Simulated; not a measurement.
# CH₅BF₃N: single points with varied inputs

How do the results and run time of CH₅BF₃N respond when the settings are drawn wide?

Method: the settings change from run to run; program: unnamed code, Gaussian basis.

**1. The relaxed structure**

The geometry comes from an earlier relaxation with PBE0-D4 in a triple-zeta def2 set; it is a stationary point, not always the lowest conformer.

SMILES `C[NH2+][B-](F)(F)F`, 11 atoms, charge 0, spin multiplicity 1.

Atoms are counted from 1 here; the program's logs count them from 0.

Bond lengths: C1–N2 1.471 Å, C1–H7 1.090 Å, C1–H8 1.088 Å, C1–H9 1.088 Å, N2–B3 1.658 Å, N2–H10 1.016 Å, N2–H11 1.016 Å, B3–F4 1.371 Å, B3–F5 1.372 Å, B3–F6 1.371 Å. Angles: N2–C1–H7 111.3°, N2–C1–H8 108.3°, N2–C1–H9 108.3°, H7–C1–H8 110.0°, H7–C1–H9 110.0°, H8–C1–H9 108.7°, C1–N2–B3 114.2°, C1–N2–H10 110.8°, C1–N2–H11 110.8°, B3–N2–H10 106.9°, B3–N2–H11 106.9°, H10–N2–H11 106.8°, N2–B3–F4 105.0°, N2–B3–F5 103.9°, N2–B3–F6 105.0°, F4–B3–F5 113.9°, F4–B3–F6 113.9°, F5–B3–F6 113.9°.

Coordinates:

```
C     0.00832   -0.93995    0.92317
N     0.54674   -0.19932   -0.22871
B    -0.40542    1.06207   -0.73081
F    -1.60050    0.48724   -1.07951
F     0.28506    1.59330   -1.79070
F    -0.48720    1.89814    0.35291
H     0.66910   -1.75708    1.21344
H    -0.97015   -1.33051    0.65140
H    -0.11053   -0.24454    1.75146
H     1.46156    0.18802   -0.01353
H     0.66841   -0.81447   -1.02873
```

**2. wB97X/6-31++G****

Set apart from the defaults: multiplicity 3, coordinates scaled by 0.92.

in.yaml

```yaml
crystal:
  periodic: [false, false, false]
  atoms:
    - {symbol: C, position_ang: [0.007655, -0.864752, 0.849319]}
    - {symbol: N, position_ang: [0.502999, -0.183379, -0.210413]}
    - {symbol: B, position_ang: [-0.372991, 0.977101, -0.672342]}
    - {symbol: F, position_ang: [-1.472461, 0.448263, -0.993153]}
    - {symbol: F, position_ang: [0.262257, 1.465839, -1.647446]}
    - {symbol: F, position_ang: [-0.448220, 1.746291, 0.324682]}
    - {symbol: H, position_ang: [0.615573, -1.616513, 1.116365]}
    - {symbol: H, position_ang: [-0.892537, -1.224067, 0.599286]}
    - {symbol: H, position_ang: [-0.101684, -0.224977, 1.611345]}
    - {symbol: H, position_ang: [1.344638, 0.172975, -0.012444]}
    - {symbol: H, position_ang: [0.614937, -0.749314, -0.946434]}
basis:
  gaussian: {orbitals: "6-31++G**"}
magnetization: {spin_polarized: true, initial_magnetization: 2}
hamiltonian: {xc: {name: wB97X}}
output: {forces: true}
```

Command:

```bash
$ dft run in.yaml --threads 4 --pin off --events-out ev --progress --plain --max-ram 10444MiB
```

The log of the run:

```text
Functional definition: wB97X
  name "wB97X"
  cite "Chai & Head-Gordon, J. Chem. Phys. 128, 084106 (2008) doi:10.1063/1.2834918"
  cite "Becke, J. Chem. Phys. 107, 8554 (1997) doi:10.1063/1.475007"
  parameter omega = 0.3/bohr
  parameter cx = 0.157706
  parameter cx1 = 0.726479
  parameter cx2 = 1.04760
  parameter cx3 = -5.70635
  parameter cx4 = 13.2794
  parameter css1 = -4.33879
  parameter css2 = 18.2308
  parameter css3 = -31.7430
  parameter css4 = 17.2901
  parameter cos1 = 2.37031
  parameter cos2 = -11.3995
  parameter cos3 = 6.58405
  parameter cos4 = -3.78132
  # The coefficients of nought are those of the uniform gas.
  exchange = spin_sum(e_x_unif_sr(omega)*poly(b97_u_x, 1 - cx, cx1, cx2, cx3, cx4)) + cx*exact_x_sr(omega)
      + exact_x_lr(omega)
  correlation = spin_sum(e_c_pw_same_spin*poly(b97_u_same, 1, css1, css2, css3, css4))
      + integral(e_c_pw_opposite_spin*poly(b97_u_opposite, 1, cos1, cos2, cos3, cos4))
1235 factors; integrals over basis functions are off by at most 1.2e-3 eV
336 factors; integrals over basis functions are off by at most 7.5e-6 eV
mean field evaluation 1: about -11422.1604 eV, gradient 3.8e1 eV
mean field evaluation 2: about -11424.9989 eV, gradient 3.0e1 eV
mean field evaluation 4: about -11427.6192 eV, gradient 1.9e0 eV
mean field evaluation 8: about -11427.9131 eV, gradient 3.7e-1 eV
mean field evaluation 16: about -11427.9216 eV, gradient 1.0e-2 eV
mean field evaluation 32: about -11427.9216 eV, gradient 4.6e-5 eV
mean field -11427.92156286 eV, -419.9683713116 hartree, gradient 4.6e-5 eV, S^2 2.004123; 6 other end points of the search recorded, 0 dependent functions left out
the calculation of the forces begins
reference -11427.92156559 eV, -419.9683714121 hartree; 26, 24 occupied and 118, 120 virtual orbitals, 1235 factors
Total energy: -11427.92156559 eV, -419.9683714121 hartree
Atom 0 at     0.007655    -0.864752     0.849319 Å, force    -1.998171     1.784887    -0.200070 eV/Å
Atom 1 at     0.502999    -0.183379    -0.210413 Å, force    -0.353319    -2.479327     2.724298 eV/Å
Atom 2 at    -0.372991     0.977101    -0.672342 Å, force    -1.915716     2.876726    -1.344309 eV/Å
Atom 3 at    -1.472461     0.448263    -0.993153 Å, force    -5.341978    -3.429707    -1.464239 eV/Å
Atom 4 at     0.262257     1.465839    -1.647446 Å, force     3.748013     1.775723    -4.662646 eV/Å
Atom 5 at    -0.448220     1.746291     0.324682 Å, force     0.089410     3.454856     5.523716 eV/Å
Atom 6 at     0.615573    -1.616513     1.116365 Å, force     3.270767    -3.488506     0.886959 eV/Å
Atom 7 at    -0.892537    -1.224067     0.599286 Å, force    -3.574938    -2.087683    -0.824855 eV/Å
Atom 8 at    -0.101684    -0.224977     1.611345 Å, force    -0.141461     2.249716     3.568588 eV/Å
Atom 9 at     1.344638     0.172975    -0.012444 Å, force     5.632031     2.861913     1.127005 eV/Å
Atom 10 at     0.614937    -0.749314    -0.946434 Å, force     0.585363    -3.518601    -5.334447 eV/Å
Dipole moment:    -0.849510     0.157892     0.507446 e Å
```

It took 8 s on 4 threads of AMD EPYC 9R45, shared host; peak memory 0.73 GiB.

Largest force 6.516 eV/Å, dipole 4.81 D, ⟨S²⟩ 2.004.

**3. RPBE/aug-cc-pVDZ**

Options: charge +1, multiplicity 2, density fitting with def2-universal-jkfit.

in.yaml

```yaml
crystal:
  periodic: [false, false, false]
  atoms:
    - {symbol: C, position_ang: [0.008321, -0.939948, 0.923173]}
    - {symbol: N, position_ang: [0.546738, -0.199324, -0.228709]}
    - {symbol: B, position_ang: [-0.405425, 1.062067, -0.730806]}
    - {symbol: F, position_ang: [-1.600501, 0.487242, -1.079514]}
    - {symbol: F, position_ang: [0.285062, 1.593304, -1.790702]}
    - {symbol: F, position_ang: [-0.487196, 1.898142, 0.352915]}
    - {symbol: H, position_ang: [0.669101, -1.757080, 1.213440]}
    - {symbol: H, position_ang: [-0.970149, -1.330508, 0.651398]}
    - {symbol: H, position_ang: [-0.110526, -0.244540, 1.751462]}
    - {symbol: H, position_ang: [1.461563, 0.188017, -0.013526]}
    - {symbol: H, position_ang: [0.668410, -0.814472, -1.028733]}
basis:
  gaussian: {orbitals: aug-cc-pVDZ, fitting: {mean_field: def2-universal-jkfit}}
total_charge: 1
magnetization: {spin_polarized: true, initial_magnetization: 1}
hamiltonian: {xc: {name: RPBE}}
output: {forces: true}
```

Same command.

The log of the run:

```text
Functional definition: RPBE
  name "RPBE"
  cite "Hammer, Hansen & Nørskov, Phys. Rev. B 59, 7413 (1999) doi:10.1103/PhysRevB.59.7413"
  cite "Perdew, Burke & Ernzerhof, Phys. Rev. Lett. 77, 3865 (1996) doi:10.1103/PhysRevLett.77.3865"
  parameter kappa = 0.804
  parameter beta = 0.06672455060314922
  exchange = rpbe_x(kappa = kappa, mu = beta*pi^2/3)
  correlation = pbe_c(beta = beta)
548 factors; integrals over basis functions are off by at most 2.4e-1 eV
mean field evaluation 1: about -11413.4318 eV, gradient 6.4e1 eV
mean field evaluation 2: about -11386.7811 eV, gradient 9.5e1 eV
mean field evaluation 4: about -11427.5748 eV, gradient 2.2e1 eV
mean field evaluation 8: about -11429.6521 eV, gradient 5.7e0 eV
mean field evaluation 16: about -11429.8333 eV, gradient 3.9e-2 eV
mean field evaluation 32: about -11429.8329 eV, gradient 2.0e-1 eV
mean field evaluation 64: about -11429.8047 eV, gradient 2.4e0 eV
mean field evaluation 96: about -11429.6701 eV, gradient 2.2e0 eV
mean field -11429.83360411 eV, -420.0386375317 hartree, gradient 6.2e-6 eV, S^2 0.751569; 18 other end points of the search recorded, 0 dependent functions left out
the calculation of the forces begins
reference -11429.83365395 eV, -420.0386393633 hartree; 25, 24 occupied and 158, 159 virtual orbitals, 548 factors
Total energy: -11429.83365395 eV, -420.0386393633 hartree
Atom 0 at     0.008321    -0.939948     0.923173 Å, force    -1.106233     0.986336    -0.301271 eV/Å
Atom 1 at     0.546738    -0.199324    -0.228709 Å, force     0.730853    -1.399399     0.788444 eV/Å
Atom 2 at    -0.405425     1.062067    -0.730806 Å, force    -1.091803     1.081672    -0.548130 eV/Å
Atom 3 at    -1.600501     0.487242    -1.079514 Å, force    -0.639591    -0.651702    -0.184806 eV/Å
Atom 4 at     0.285062     1.593304    -1.790702 Å, force     0.805130     0.175542    -0.657110 eV/Å
Atom 5 at    -0.487196     1.898142     0.352915 Å, force     0.189588     0.442162     0.924154 eV/Å
Atom 6 at     0.669101    -1.757080     1.213440 Å, force     0.776597    -0.628902     0.151084 eV/Å
Atom 7 at    -0.970149    -1.330508     0.651398 Å, force    -0.355599    -0.477964    -0.093806 eV/Å
Atom 8 at    -0.110526    -0.244540     1.751462 Å, force     0.158431     0.193784     0.648236 eV/Å
Atom 9 at     1.461563     0.188017    -0.013526 Å, force     0.640801     0.572627     0.091101 eV/Å
Atom 10 at     0.668410    -0.814472    -1.028733 Å, force    -0.108173    -0.294154    -0.817895 eV/Å
Dipole moment:     0.755607    -1.088812     0.507141 e Å
```

It took 6.5 s on 4 threads of AMD EPYC 9R45, shared host.

Largest force 1.765 eV/Å, ⟨S²⟩ 0.752.

**4. PBEsol/6-31G**

Options: atoms shaken by 0.15 Å, a grid of angular degree 23, D4 dispersion.

in.yaml

```yaml
crystal:
  periodic: [false, false, false]
  atoms:
    - {symbol: C, position_ang: [0.154334, -0.984281, 1.193782]}
    - {symbol: N, position_ang: [0.506605, -0.287659, -0.420568]}
    - {symbol: B, position_ang: [-0.435671, 0.927994, -0.650772]}
    - {symbol: F, position_ang: [-1.771319, 0.457605, -1.368373]}
    - {symbol: F, position_ang: [-0.005348, 1.646860, -2.317554]}
    - {symbol: F, position_ang: [-0.587904, 1.863527, 0.315590]}
    - {symbol: H, position_ang: [0.720636, -1.872484, 1.084017]}
    - {symbol: H, position_ang: [-1.023679, -1.479909, 0.582582]}
    - {symbol: H, position_ang: [-0.314710, 0.048651, 1.836733]}
    - {symbol: H, position_ang: [1.440263, 0.218338, -0.156560]}
    - {symbol: H, position_ang: [0.530459, -0.889574, -1.231502]}
basis:
  gaussian: {orbitals: 6-31G, final_grid: {core_spheres: 8, valence_spheres: 7, degree: 23}}
hamiltonian: {xc: {name: PBEsol}, dispersion: d4}
output: {forces: true}
```

Launched as before.

The log of the run:

```text
Functional definition: PBEsol
  name "PBEsol"
  cite "Perdew et al., Phys. Rev. Lett. 100, 136406 (2008) doi:10.1103/PhysRevLett.100.136406"
  cite "Perdew, Burke & Ernzerhof, Phys. Rev. Lett. 77, 3865 (1996) doi:10.1103/PhysRevLett.77.3865"
  parent pbesol
  exchange = pbesol_x
  correlation = pbesol_c
773 factors; integrals over basis functions are off by at most 2.4e-4 eV
mean field evaluation 1: about -11375.7185 eV, gradient 6.2e1 eV
mean field evaluation 2: about -11124.6496 eV, gradient 2.4e2 eV
mean field evaluation 4: about -11382.3499 eV, gradient 1.1e1 eV
mean field evaluation 8: about -11382.8413 eV, gradient 9.0e-1 eV
mean field evaluation 16: about -11382.8220 eV, gradient 2.7e-4 eV
mean field -11382.82197747 eV, -418.3109921180 hartree, gradient 7.0e-5 eV, S^2 0.000000; 0 other end points of the search recorded, 0 dependent functions left out
the calculation of the forces begins
reference -11382.82199562 eV, -418.3109927853 hartree; 25, 25 occupied and 39, 39 virtual orbitals, 773 factors
Total energy: -11382.88097766 eV, -418.3131603353 hartree
Atom 0 at     0.154334    -0.984281     1.193782 Å, force    -6.966112     2.818193    -5.064863 eV/Å
Atom 1 at     0.506605    -0.287659    -0.420568 Å, force     1.603358     3.225419     4.522170 eV/Å
Atom 2 at    -0.435671     0.927994    -0.650772 Å, force    -3.623042     0.061413    -7.929230 eV/Å
Atom 3 at    -1.771319     0.457605    -1.368373 Å, force     2.473030     0.087830     2.887782 eV/Å
Atom 4 at    -0.005348     1.646860    -2.317554 Å, force     0.531534    -1.294661     3.846353 eV/Å
Atom 5 at    -0.587904     1.863527     0.315590 Å, force     0.403918     0.121741     1.016893 eV/Å
Atom 6 at     0.720636    -1.872484     1.084017 Å, force     1.523905    -0.908341     1.530930 eV/Å
Atom 7 at    -1.023679    -1.479909     0.582582 Å, force     2.782150     1.326679     2.413644 eV/Å
Atom 8 at    -0.314710     0.048651     1.836733 Å, force     2.213859    -3.389112    -1.448675 eV/Å
Atom 9 at     1.440263     0.218338    -0.156560 Å, force    -1.092475    -1.352910    -1.288728 eV/Å
Atom 10 at     0.530459    -0.889574    -1.231502 Å, force     0.149877    -0.696250    -0.486275 eV/Å
Dipole moment:     0.933593    -1.287637     1.137116 e Å
```

Wall time 0.3 s (4 threads of AMD EPYC 9R45, shared host).

Largest force 9.062 eV/Å, dipole 9.39 D.

**5. r2SCAN50/def2-TZVPD**

in.yaml

```yaml
crystal:
  periodic: [false, false, false]
  atoms:
    - {symbol: C, position_ang: [0.008321, -0.939948, 0.923173]}
    - {symbol: N, position_ang: [0.546738, -0.199324, -0.228709]}
    - {symbol: B, position_ang: [-0.405425, 1.062067, -0.730806]}
    - {symbol: F, position_ang: [-1.600501, 0.487242, -1.079514]}
    - {symbol: F, position_ang: [0.285062, 1.593304, -1.790702]}
    - {symbol: F, position_ang: [-0.487196, 1.898142, 0.352915]}
    - {symbol: H, position_ang: [0.669101, -1.757080, 1.213440]}
    - {symbol: H, position_ang: [-0.970149, -1.330508, 0.651398]}
    - {symbol: H, position_ang: [-0.110526, -0.244540, 1.751462]}
    - {symbol: H, position_ang: [1.461563, 0.188017, -0.013526]}
    - {symbol: H, position_ang: [0.668410, -0.814472, -1.028733]}
basis:
  gaussian: {orbitals: def2-TZVPD}
hamiltonian: {xc: {name: r2SCAN50}}
```

Same command.

The log of the run:

```text
Functional definition: r2SCAN50
  name "r2SCAN50"
  cite "Bursch, Neugebauer, Ehlert & Grimme, J. Chem. Phys. 156, 134105 (2022) doi:10.1063/5.0086040"
  cite "Furness, Kaplan, Ning, Perdew & Sun, J. Phys. Chem. Lett. 11, 8208 (2020) doi:10.1021/acs.jpclett.0c02405"
  cite "Furness, Kaplan, Ning, Perdew & Sun, J. Phys. Chem. Lett. 11, 9248 (2020) doi:10.1021/acs.jpclett.0c03077"
  parent r2scan
  parameter a = 0.5
  parameter k0 = 0.174
  parameter k1 = 0.065
  parameter a1 = 4.9479
  exchange = (1 - a)*r2scan_x(k0 = k0, k1 = k1, a1 = a1) + a*exact_x
  correlation = r2scan_c
1541 factors; their error is unknown
mean field evaluation 1: about -11433.7094 eV, gradient 5.5e1 eV
mean field evaluation 2: about -11435.2253 eV, gradient 4.9e1 eV
mean field evaluation 4: about -11438.5063 eV, gradient 1.2e0 eV
mean field evaluation 8: about -11438.5671 eV, gradient 4.6e-1 eV
mean field evaluation 16: about -11438.5673 eV, gradient 1.2e-5 eV
mean field -11438.56733469 eV, -420.3595962105 hartree, gradient 1.2e-5 eV, S^2 0.000000; 0 other end points of the search recorded, 0 dependent functions left out
reference -11438.56734668 eV, -420.3595966512 hartree; 25, 25 occupied and 251, 251 virtual orbitals, 1541 factors
Total energy: -11438.56734668 eV, -420.3595966512 hartree
```

Wall time 1.9 s (4 threads of AMD EPYC 9R45, shared host); peak memory 0.64 GiB.

**6. B97M-V/def2-TZVPP**

in.yaml: that of step 5 with these lines changed.

```diff
@@ -15,3 +15,4 @@
 basis:
-  gaussian: {orbitals: def2-TZVPD}
-hamiltonian: {xc: {name: r2SCAN50}}
+  gaussian: {orbitals: def2-TZVPP}
+hamiltonian: {xc: {name: B97M-V}}
+output: {forces: true}
```

The command is unchanged.

The log of the run:

```text
Functional definition: B97M-V
  name "B97M-V"
  cite "Mardirossian & Head-Gordon, J. Chem. Phys. 142, 074111 (2015) doi:10.1063/1.4907719"
  cite "Becke, J. Chem. Phys. 107, 8554 (1997) doi:10.1063/1.475007"
  cite "Vydrov & Van Voorhis, J. Chem. Phys. 133, 244103 (2010) doi:10.1063/1.3521275"
  # Of w^i u^j: cxij and so on, Table III.
  parameter cx00 = 1.000
  parameter cx01 = 1.308
  parameter cx02 = 1.901
  parameter cx10 = 0.416
  parameter cx11 = 3.070
  parameter css00 = 1.000
  parameter css02 = -1.855
  parameter css10 = -5.668
  parameter css32 = -20.497
  parameter css42 = -20.364
  parameter cos00 = 1.000
  parameter cos01 = 1.573
  parameter cos03 = -6.298
  parameter cos10 = 2.535
  parameter cos32 = -6.427
  parameter b = 6.0
  parameter c = 0.01
  gx(w, u) = cx00 + cx01*u + cx02*u^2 + (cx10 + cx11*u)*w
  gss(w, u) = css00 + css02*u^2 + css10*w + (css32*w^3 + css42*w^4)*u^2
  gos(w, u) = cos00 + cos01*u + cos03*u^3 + cos10*w + cos32*w^3*u^2
  exchange = spin_sum(e_x_unif_s*gx(b97_w, b97_u_x))
  correlation = spin_sum(e_c_pw_mod_same_spin*gss(b97_w, b97_u_same))
      + integral(e_c_pw_mod_opposite_spin*gos(b97_w_opposite, b97_u_opposite)) + vv10(b, c)
1267 factors; their error is unknown
mean field evaluation 1: about -11435.0815 eV, gradient 7.0e1 eV
mean field evaluation 2: about -11428.2146 eV, gradient 9.4e1 eV
mean field evaluation 4: about -11443.4472 eV, gradient 2.6e0 eV
mean field evaluation 8: about -11443.4716 eV, gradient 9.2e-2 eV
mean field evaluation 16: about -11443.4493 eV, gradient 4.0e-4 eV
mean field -11443.44929725 eV, -420.5390050253 hartree, gradient 6.3e-5 eV, S^2 0.000000; 0 other end points of the search recorded, 0 dependent functions left out
the calculation of the forces begins
reference -11443.44936003 eV, -420.5390073326 hartree; 25, 25 occupied and 231, 231 virtual orbitals, 1267 factors
Total energy: -11443.44936003 eV, -420.5390073326 hartree
Atom 0 at     0.008321    -0.939948     0.923173 Å, force    -0.084312    -0.131906     0.195985 eV/Å
Atom 1 at     0.546738    -0.199324    -0.228709 Å, force     0.215945     0.011822    -0.180489 eV/Å
Atom 2 at    -0.405425     1.062067    -0.730806 Å, force    -0.147686     0.202688    -0.085030 eV/Å
Atom 3 at    -1.600501     0.487242    -1.079514 Å, force     0.164556     0.038809     0.063527 eV/Å
Atom 4 at     0.285062     1.593304    -1.790702 Å, force    -0.071615    -0.089650     0.143677 eV/Å
Atom 5 at    -0.487196     1.898142     0.352915 Å, force     0.026216    -0.136737    -0.114880 eV/Å
Atom 6 at     0.669101    -1.757080     1.213440 Å, force    -0.155126     0.170757    -0.047373 eV/Å
Atom 7 at    -0.970149    -1.330508     0.651398 Å, force     0.218266     0.091947     0.050687 eV/Å
Atom 8 at    -0.110526    -0.244540     1.751462 Å, force     0.029574    -0.146458    -0.190712 eV/Å
Atom 9 at     1.461563     0.188017    -0.013526 Å, force    -0.208330    -0.145094    -0.058828 eV/Å
Atom 10 at     0.668410    -0.814472    -1.028733 Å, force     0.012511     0.133822     0.223435 eV/Å
Dipole moment:     0.680950    -0.984377     0.440388 e Å
```

It took 3.4 s on 4 threads of AMD EPYC 9R45, shared host.

Largest force 0.282 eV/Å, dipole 6.13 D.

**7. revPBE0/aug-cc-pVDZ**

This run has atoms shaken by 0.15 Å.

in.yaml

```yaml
crystal:
  periodic: [false, false, false]
  atoms:
    - {symbol: C, position_ang: [0.000248, -0.973792, 1.212703]}
    - {symbol: N, position_ang: [0.361478, -0.033684, -0.271690]}
    - {symbol: B, position_ang: [-0.258839, 0.994943, -0.553285]}
    - {symbol: F, position_ang: [-1.483279, 0.436780, -1.020588]}
    - {symbol: F, position_ang: [0.323585, 1.692932, -1.884640]}
    - {symbol: F, position_ang: [-0.438165, 1.794199, 0.214818]}
    - {symbol: H, position_ang: [0.397377, -1.721704, 1.206028]}
    - {symbol: H, position_ang: [-0.737731, -1.341124, 0.690318]}
    - {symbol: H, position_ang: [-0.132775, -0.077527, 1.917469]}
    - {symbol: H, position_ang: [1.489568, 0.200818, 0.096889]}
    - {symbol: H, position_ang: [0.474566, -0.599323, -1.008713]}
basis:
  gaussian: {orbitals: aug-cc-pVDZ}
hamiltonian: {xc: {name: revPBE0}}
output: {forces: true}
```

Launched as before.

The log of the run:

```text
Functional definition: revPBE0
  name "revPBE0"
  cite "Zhang & Yang, Phys. Rev. Lett. 80, 890 (1998) doi:10.1103/PhysRevLett.80.890"
  cite "Adamo & Barone, J. Chem. Phys. 110, 6158 (1999) doi:10.1063/1.478522"
  cite "Perdew, Burke & Ernzerhof, Phys. Rev. Lett. 77, 3865 (1996) doi:10.1103/PhysRevLett.77.3865"
  parameter a = 0.25
  parameter kappa = 1.245
  parameter beta = 0.06672455060314922
  exchange = (1 - a)*pbe_x(kappa = kappa, mu = beta*pi^2/3) + a*exact_x
  correlation = pbe_c(beta = beta)
1545 factors; their error is unknown
mean field evaluation 1: about -11417.8307 eV, gradient 7.1e1 eV
mean field evaluation 2: about -11410.9566 eV, gradient 9.4e1 eV
mean field evaluation 4: about -11427.3576 eV, gradient 4.0e0 eV
mean field evaluation 8: about -11427.4367 eV, gradient 2.8e-1 eV
mean field evaluation 16: about -11427.4368 eV, gradient 1.2e-5 eV
mean field -11427.43678949 eV, -419.9505562190 hartree, gradient 1.2e-5 eV, S^2 0.000000; 0 other end points of the search recorded, 0 dependent functions left out
the calculation of the forces begins
reference -11427.43685485 eV, -419.9505586208 hartree; 25, 25 occupied and 158, 158 virtual orbitals, 1545 factors
Total energy: -11427.43685485 eV, -419.9505586208 hartree
Atom 0 at     0.000248    -0.973792     1.212703 Å, force    -6.262608    20.039129    -1.356331 eV/Å
Atom 1 at     0.361478    -0.033684    -0.271690 Å, force    15.508670   -12.044277    10.940572 eV/Å
Atom 2 at    -0.258839     0.994943    -0.553285 Å, force    -6.334180     1.765727   -17.474946 eV/Å
Atom 3 at    -1.483279     0.436780    -1.020588 Å, force    -1.956612    -0.517323    -0.931143 eV/Å
Atom 4 at     0.323585     1.692932    -1.884640 Å, force     0.027298    -1.350246     1.648696 eV/Å
Atom 5 at    -0.438165     1.794199     0.214818 Å, force    -2.580026    14.340635    13.725649 eV/Å
Atom 6 at     0.397377    -1.721704     1.206028 Å, force    11.249136   -15.080193     1.183895 eV/Å
Atom 7 at    -0.737731    -1.341124     0.690318 Å, force    -6.564326    -1.190419    -1.620195 eV/Å
Atom 8 at    -0.132775    -0.077527     1.917469 Å, force     0.183120    -2.293385    -0.651376 eV/Å
Atom 9 at     1.489568     0.200818     0.096889 Å, force    -3.786164    -0.493576    -1.921154 eV/Å
Atom 10 at     0.474566    -0.599323    -1.008713 Å, force     0.515691    -3.176072    -3.543669 eV/Å
Dipole moment:     0.681062    -1.233211     1.139176 e Å
```

Wall time 1.3 s (4 threads of AMD EPYC 9R45, shared host).

Largest force 22.478 eV/Å, dipole 8.70 D.

(Continued in part 2 of 2.)
